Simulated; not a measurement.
# N₂ on a two-dimensional sheet of SnO: a probe moved over the surface at fixed height

How does the energy of N₂ on a two-dimensional sheet of SnO (4 atoms of substrate and one adsorbate in a 1 × 1 cell) change over two coordinates at once? A grid of runs gives the map.

Computed with an electronic-structure code (DFT PBE+D3(BJ), scalar-relativistic, plane waves, PAW, unless a step's input says otherwise).

7 further runs of the same task are left out: 7 set aside as unsound or not needed. Runs told in other sessions of the task aren't counted.

## 1. The system as given

Symmetry: P4/nmm, No. 129, tetragonal system. The conventional cell has a = 3.836 Å, b = 3.836 Å, c = 4.758 Å, α = 90.00°, β = 90.00°, γ = 90.00°. Sn (site symmetry 4mm) is surrounded by 4 O at 2.24 Å. O (site symmetry -4m2) has 4 Sn at 2.24 Å in its first shell of neighbours.

Coordinates:

```cif
data_structure
_symmetry_space_group_name_H-M 'P4/nmm:1'
_symmetry_Int_Tables_number 129
_cell_length_a 3.8358
_cell_length_b 3.8358
_cell_length_c 4.7578
_cell_angle_alpha 90.000
_cell_angle_beta 90.000
_cell_angle_gamma 90.000
_cell_volume 70.00
loop_
_atom_site_label
_atom_site_type_symbol
_atom_site_symmetry_multiplicity
_atom_site_Wyckoff_symbol
_atom_site_fract_x
_atom_site_fract_y
_atom_site_fract_z
_atom_site_occupancy
Sn1 Sn 2 c 0.50000 0.00000 0.74351 1
O1 O 2 b 0.50000 0.50000 0.50000 1
```

It is the result of an earlier relaxation at this level (volume 17.50 Å³/atom; gap on the mesh: none (metal)).

## 2. Setting up the map

Atoms count from 1 in the order of the input.

N2 is moved over the surface cell at a fixed height above a rigid substrate; the origin of the map has the adsorbate above Sn4; the height is held at 3.70 Å.

First coordinate, position of N5 along the first surface vector, from above Sn4: 8 values from 0.000 to 0.875, periodic. Second coordinate, position of N5 along the second surface vector, from above Sn4: 8 values from 0.000 to 0.875, periodic.

Nothing else is relaxed. Points are written as (first, second).

The two vectors of the plane (Å): (3.820, 0.000, 0.000); (0.000, 3.820, 0.000).

Below, 8 of the grid's runs; all are launched alike.

## 3. Point (0/8, 0/8) of the map's two axes

The cell repeats along c, and a dipole correction in the vacuum removes the field between the copies.

The input, input.yaml:

```yaml
crystal:
  lattice:
    - [3.8201526697, 0.0002954396, 0.0]
    - [-0.0003145245, 3.8201526682, 0.0]
    - [0.0, 0.0, 21.1630377761]
  atoms:
    - { symbol: Sn, position: [0.9999453086, 0.9999453086, 0.1890087823] }
    - { symbol: O, position: [0.9999461247, 0.4999461247, 0.2448381439] }
    - { symbol: O, position: [0.4999461247, 0.9999461247, 0.2448381439] }
    - { symbol: Sn, position: [0.4999453086, 0.4999453086, 0.3006675055] }
    - { symbol: "N", position: [0.4999453086, 0.4999453086, 0.4755006291] }
    - { symbol: "N", position: [0.4999453086, 0.4999453086, 0.5274780442] }
basis:
  ecutwfc: 420
kpoints:
  mp_grid: { grid: [7, 7, 1] }
hamiltonian:
  xc: pbe
  pseudopotentials: { kind: paw, paw: { folder: soft_1 } }
  dispersion: d3bj
scf:
  occupations: { method: gaussian, width: 0.05 }
output:
  forces: true
  eigenvalues: true
efield:
  axis: 3
  dipole_correction: true
  ramp_width: 0.04
```

The run is started by

```sh
> dft run input.yaml --threads 1 --pin off --max-ram 3072MiB --backend cpu --events-out ev --progress --plain --runs-dir out
```

What it wrote, shortened:

```text
Warning: the atoms were moved onto the symmetric positions of the space group found under crystal.symmetry.tolerance 1.0e-5 (fractional; no operation is sought that the atoms, as they stand in a round, miss by more than twice it, and no atom is moved by as much as it), and the run uses [...]
Warning: RAYON_NUM_THREADS=1 ignored (pool sized by the plan → 1); use --threads N
[...]
Pseudopotentials: kind: paw
Pseudopotential: Sn, paw, valence charge 14, recommended cutoff 420 eV (normal), <dir>
Pseudopotential: O, paw, valence charge 6, recommended cutoff 420 eV (normal), <dir>
Pseudopotential: N, paw, valence charge 5, recommended cutoff 420 eV (normal), <dir>
Functional definition: PBE
[...]
Crystal: 6 atoms, lattice volume = 308.844 Å³
Basis set: ecut = 420 eV, 6015 PW (Γ), exchange–correlation on 54×54×288 points (8 copies of the dense FFT grid, shifted against one another)
[...]
SCF converged after 10 iterations
Free energy (F): -13952.071410 eV
[...]
E sigma→0 (E₀):  -13952.071410 eV
Fermi energy:    -0.156935 eV
Dipole field:    D = 0.011277 V/Å  (p = 0.019247 e·Å, saw-weighted, corrected)
Work function:   Φ+ = 3.9858 eV   Φ− = 4.2245 eV
Levels:          The Fermi level and band energies are counted from a zero that moves with the ramp; work functions are not
[...]
--- Forces (eV/Å), atoms counted from 1 ---
  atom   1  Sn     0.00000000    -0.00000000    -0.00250432
  atom   2  O      0.00000000    -0.00000000    -0.00312681
  atom   3  O      0.00000000    -0.00000000    -0.00312681
  atom   4  Sn    -0.00000000    -0.00000000    -0.11247859
  atom   5  N      0.00000000    -0.00000000    -0.23071708
  atom   6  N      0.00000000    -0.00000000     0.35190352
[...]
--- Band table (eV; the first three rows and the last of 10) ---
[...]
```

It took 13 s on 1 thread of Arm Neoverse V1, shared host; peak memory 0.43 GiB.

This gives gap on the mesh 2.35 eV; ionisation potential 5.16 eV (top face), 5.40 eV (bottom face); electron affinity 2.81 eV (top face), 3.05 eV (bottom face); dipole along +c 0.019 e·Å per cell.

## 4. Grid point (0/8, 2/8) of the map's two axes

input.yaml: that of step 3 with these lines changed.

```diff
@@ -10,4 +10,4 @@
     - { symbol: Sn, position: [0.4999453086, 0.4999453086, 0.3006675055] }
-    - { symbol: "N", position: [0.4999453086, 0.4999453086, 0.4755006291] }
-    - { symbol: "N", position: [0.4999453086, 0.4999453086, 0.5274780442] }
+    - { symbol: "N", position: [0.4999453086, 0.7499453086, 0.4755006291] }
+    - { symbol: "N", position: [0.4999453086, 0.7499453086, 0.5274780442] }
 basis:
```

The run is started by

```sh
> dft run input.yaml --threads 1 --pin off --max-ram 3072MiB --backend cpu --events-out ev --progress --plain --runs-dir out
```

What it wrote:

```text
[... 40 lines left out ...]
SCF 1 converged in 11 iterations: F = -13952.095287 eV  dr2 = 2.06e-8
SCF converged after 11 iterations
Free energy (F): -13952.095287 eV
Harris-Foulkes:  -13952.095287 eV  (|F-HF|=1.47e-9)
Internal energy: -13952.095287 eV  (E = F + TS)
E sigma→0 (E₀):  -13952.095287 eV
Fermi energy:    -0.159793 eV
Dipole field:    D = 0.005518 V/Å  (p = 0.009419 e·Å, saw-weighted, corrected)
Work function:   Φ+ = 4.0500 eV   Φ− = 4.1668 eV
Levels:          The Fermi level and band energies are counted from a zero that moves with the ramp; work functions are not
--- Per-component energies (eV) ---
  E_band       = -696.169068
  E_kinetic    = 916.738137
  E_local      = -26810.268517  (includes V_loc(G=0)·N_el)
  E_nonlocal   = 469.600003
  E_hartree    = 12992.358122
  E_xc         = -507.460695
  E_vxc        = -484.620805  (∫ρ·V_xc dr)
  E_paw        = -9319.428368  (= ΣΔE_a)
  E_vpaw       = -772.695446  (= ΣTr[D̂ρ^β])
  E_aug_tail   = 0.003745  (compensation charges beyond the density's cutoff)
  E_efield     = 0.000026  (sawtooth field / dipole correction)
  E_vefield    = 0.362521  (∫n·V_field dr)
  E_ewald      = 8307.011655
  E_disp       = -0.649395  (pairwise vdW)
  E_smearing   = -0.000000  (= −TS)
  E_closure    = -0.000000  (closes the sum)
  Σ components = -13952.095287   (vs F -13952.095287, Δ=0.00e0)
--- Forces (eV/Å), atoms counted from 1 ---
  atom   1  Sn     0.00000023    -0.00285853    -0.00009850
  atom   2  O     -0.00000041     0.00517067    -0.00036832
  atom   3  O      0.00000099    -0.01233831     0.00253229
  atom   4  Sn     0.00000216    -0.02703663    -0.05135257
  atom   5  N     -0.00000466     0.05831632    -0.29840423
  atom   6  N      0.00000170    -0.02125570     0.34769856
  max |Σ_I F_I| component: 7.23e-6 eV/Å
--- Band table (eV; the first three rows and the last of 16) ---
  k-point 0: bands = ["-24.6578", "-21.9723", "-21.6129", "-21.5700", "-21.5699", "-21.5598", "-21.5274", "-21.5237", "-21.4945", "-21.4882", "-21.4882", "-20.0376", "-17.5380", "-10.0119", "-8.2920", "-7.9010", "-7.8989", "-6.8567", "-6.0370", "-6.0370", "-5.0909", "-3.4565", "-3.0500", "-3.0499", "-1.4250", "1.7715", "1.8753", "1.8851", "1.9199", "3.3993", "3.8667"]
  k-point 1: bands = ["-24.6543", "-21.9629", "-21.6130", "-21.5725", "-21.5694", "-21.5640", "-21.5540", "-21.5248", "-21.5172", "-21.4887", "-21.4800", "-19.8755", "-17.6335", "-9.9964", "-8.2423", "-7.9786", "-7.8947", "-6.8194", "-6.0311", "-5.9102", "-5.3592", "-3.6767", "-3.2269", "-3.0035", "-1.4045", "1.7035", "1.8973", "2.2001", "2.3644", "3.4100", "3.6302"]
  k-point 2: bands = ["-24.6463", "-21.9368", "-21.7051", "-21.5783", "-21.5732", "-21.5686", "-21.5657", "-21.5174", "-21.5004", "-21.4915", "-21.4761", "-19.4646", "-17.9206", "-9.9614", "-8.1456", "-8.0668", "-7.8800", "-6.7510", "-6.1288", "-5.8672", "-5.5459", "-4.0830", "-3.7013", "-2.7925", "-1.4157", "1.3790", "1.9248", "2.4088", "2.7094", "3.2942", "3.8268"]
  k-point 15: bands = ["-24.6226", "-21.9075", "-21.8932", "-21.5802", "-21.5783", "-21.5475", "-21.5455", "-21.4844", "-21.4815", "-21.4696", "-21.4658", "-18.4881", "-18.3582", "-9.8640", "-8.7938", "-8.6615", "-8.2013", "-8.1954", "-6.5729", "-5.3990", "-5.1713", "-2.6636", "-2.4315", "-2.1707", "-1.9546", "1.3087", "1.3493", "1.7027", "1.9437", "3.7170", "3.8662"]
```

Wall time 22 s (1 thread of Arm Neoverse V1, shared host); peak memory 0.46 GiB.

Read from this run: gap on the mesh 2.46 eV; ionisation potential 5.28 eV (top face), 5.40 eV (bottom face); electron affinity 2.82 eV (top face), 2.94 eV (bottom face); dipole along +c 0.009 e·Å per cell.

## 5. The run at (2/8, 2/8) of the map's two axes

input.yaml: that of step 4 with these lines changed.

```diff
@@ -10,4 +10,4 @@
     - { symbol: Sn, position: [0.4999453086, 0.4999453086, 0.3006675055] }
-    - { symbol: "N", position: [0.4999453086, 0.7499453086, 0.4755006291] }
-    - { symbol: "N", position: [0.4999453086, 0.7499453086, 0.5274780442] }
+    - { symbol: "N", position: [0.7499453086, 0.7499453086, 0.4755006291] }
+    - { symbol: "N", position: [0.7499453086, 0.7499453086, 0.5274780442] }
 basis:
```

The run is started by

```sh
> dft run input.yaml --threads 1 --pin off --max-ram 3072MiB --backend cpu --events-out ev --progress --plain --runs-dir out
```

What it wrote, shortened:

```text
Warning: RAYON_NUM_THREADS=1 ignored (pool sized by the plan → 1); use --threads N
[...]
[... 5 set-up lines as earlier in the session ...]
[...]
Crystal: 6 atoms, lattice volume = 308.844 Å³
[...]
--- Forces (eV/Å), atoms counted from 1 ---
  atom   1  Sn    -0.00202465    -0.00202498     0.00173370
  atom   2  O     -0.00906844     0.00390207     0.00345284
  atom   3  O      0.00390352    -0.00906781     0.00345284
  atom   4  Sn    -0.01598094    -0.01598349    -0.01576162
  atom   5  N      0.03743275     0.03743872    -0.33304687
  atom   6  N     -0.01425183    -0.01425411     0.34012930
[...]
--- Band table (eV; the first three rows and the last of 16) ---
[...]
```

Wall time 19 s (1 thread of Arm Neoverse V1, shared host); peak memory 0.46 GiB.

From the log: gap on the mesh 2.58 eV; ionisation potential 5.35 eV (top face), 5.40 eV (bottom face); electron affinity 2.77 eV (top face), 2.82 eV (bottom face).

## 6. The run at (0/8, 3/8) of the map's two axes

input.yaml: that of step 5 with these lines changed.

```diff
@@ -10,4 +10,4 @@
     - { symbol: Sn, position: [0.4999453086, 0.4999453086, 0.3006675055] }
-    - { symbol: "N", position: [0.7499453086, 0.7499453086, 0.4755006291] }
-    - { symbol: "N", position: [0.7499453086, 0.7499453086, 0.5274780442] }
+    - { symbol: "N", position: [0.4999453086, 0.8749453086, 0.4755006291] }
+    - { symbol: "N", position: [0.4999453086, 0.8749453086, 0.5274780442] }
 basis:
```

The run is started by

```sh
> dft run input.yaml --threads 1 --pin off --max-ram 3072MiB --backend cpu --events-out ev --progress --plain --runs-dir out
```

What it wrote, shortened:

```text
[...]
SCF converged after 11 iterations
Free energy (F): -13952.110572 eV
[...]
E sigma→0 (E₀):  -13952.110572 eV
Fermi energy:    -0.161794 eV
Dipole field:    D = 0.002133 V/Å  (p = 0.003641 e·Å, saw-weighted, corrected)
Work function:   Φ+ = 4.0878 eV   Φ− = 4.1329 eV
Levels:          The Fermi level and band energies are counted from a zero that moves with the ramp; work functions are not
[...]
--- Forces (eV/Å), atoms counted from 1 ---
  atom   1  Sn     0.00000015    -0.00192369     0.00138148
  atom   2  O     -0.00000028     0.00346269     0.00157986
  atom   3  O      0.00000067    -0.00833235     0.00606643
  atom   4  Sn     0.00000138    -0.01730400    -0.01456664
  atom   5  N     -0.00000302     0.03785425    -0.33732888
  atom   6  N      0.00000109    -0.01370146     0.34285016
[...]
--- Band table (eV; the first three rows and the last of 16) ---
[...]
```

Wall time 21 s (1 thread of Arm Neoverse V1, shared host); peak memory 0.46 GiB.

From the log: gap on the mesh 2.53 eV; ionisation potential 5.35 eV (top face), 5.40 eV (bottom face); electron affinity 2.82 eV (top face), 2.87 eV (bottom face).

## 7. Point (1/8, 2/8) of the map's two axes

input.yaml: that of step 6 with these lines changed.

```diff
@@ -10,4 +10,4 @@
     - { symbol: Sn, position: [0.4999453086, 0.4999453086, 0.3006675055] }
-    - { symbol: "N", position: [0.4999453086, 0.8749453086, 0.4755006291] }
-    - { symbol: "N", position: [0.4999453086, 0.8749453086, 0.5274780442] }
+    - { symbol: "N", position: [0.6249453086, 0.7499453086, 0.4755006291] }
+    - { symbol: "N", position: [0.6249453086, 0.7499453086, 0.5274780442] }
 basis:
```

The run is started by

```sh
> dft run input.yaml --threads 1 --pin off --max-ram 3072MiB --backend cpu --events-out ev --progress --plain --runs-dir out
```

What it wrote, shortened:

```text
[...]
SCF converged after 11 iterations
Free energy (F): -13952.099715 eV
[...]
E sigma→0 (E₀):  -13952.099715 eV
Fermi energy:    -0.152829 eV
Dipole field:    D = 0.004494 V/Å  (p = 0.007670 e·Å, saw-weighted, corrected)
Work function:   Φ+ = 4.0537 eV   Φ− = 4.1488 eV
Levels:          The Fermi level and band energies are counted from a zero that moves with the ramp; work functions are not
[...]
--- Forces (eV/Å), atoms counted from 1 ---
  atom   1  Sn    -0.00147448    -0.00260563     0.00046305
  atom   2  O     -0.00662617     0.00479112     0.00079590
  atom   3  O      0.00287518    -0.01134580     0.00278411
  atom   4  Sn    -0.01216717    -0.02363405    -0.04038172
  atom   5  N      0.02818756     0.05188847    -0.30927742
  atom   6  N     -0.01084488    -0.01909448     0.34560910
[...]
--- Band table (eV; the first three rows and the last of 25) ---
[...]
```

Wall time 32 s (1 thread of Arm Neoverse V1, shared host); peak memory 0.5 GiB.

Read from this run: gap on the mesh 2.50 eV; ionisation potential 5.30 eV (top face), 5.40 eV (bottom face); electron affinity 2.81 eV (top face), 2.90 eV (bottom face); dipole along +c 0.008 e·Å per cell.

## 8. Variant: chi_scale 0.0

input.yaml: that of step 7 with these lines changed.

```diff
@@ -22,2 +22,3 @@
   occupations: { method: gaussian, width: 0.05 }
+  initial_density: { chi_scale: 0.0 }
 output:
```

The run is started by

```sh
> dft run input.yaml --threads 1 --pin off --max-ram 3072MiB --backend cpu --events-out ev --progress --plain --runs-dir out
```

What it wrote, shortened:

```text
Warning: RAYON_NUM_THREADS=1 ignored (pool sized by the plan → 1); use --threads N
[...]
[... 5 set-up lines as earlier in the session ...]
[...]
Crystal: 6 atoms, lattice volume = 308.844 Å³
[...]
--- Forces (eV/Å), atoms counted from 1 ---
  atom   1  Sn    -0.00147447    -0.00260567     0.00046397
  atom   2  O     -0.00662619     0.00479110     0.00079592
  atom   3  O      0.00287516    -0.01134578     0.00278385
  atom   4  Sn    -0.01216715    -0.02363405    -0.04038283
  atom   5  N      0.02818755     0.05188860    -0.30928075
  atom   6  N     -0.01084494    -0.01909443     0.34561220
[...]
--- Band table (eV; the first three rows and the last of 25) ---
[...]
```

It took 30 s on 1 thread of Arm Neoverse V1, shared host; peak memory 0.48 GiB.

```csv
run,ending,energy change,gap (eV),force (eV/Å),cycles,time
step 7,converged,0,2.50,0.35,11,32 s
variant,converged,0.0 meV/atom,2.50,0.35,11,30 s
```

Energy and cycle count are those of the reference, so the change (start) left the result and the number of cycles as they were.

[end of part 1 of 3]
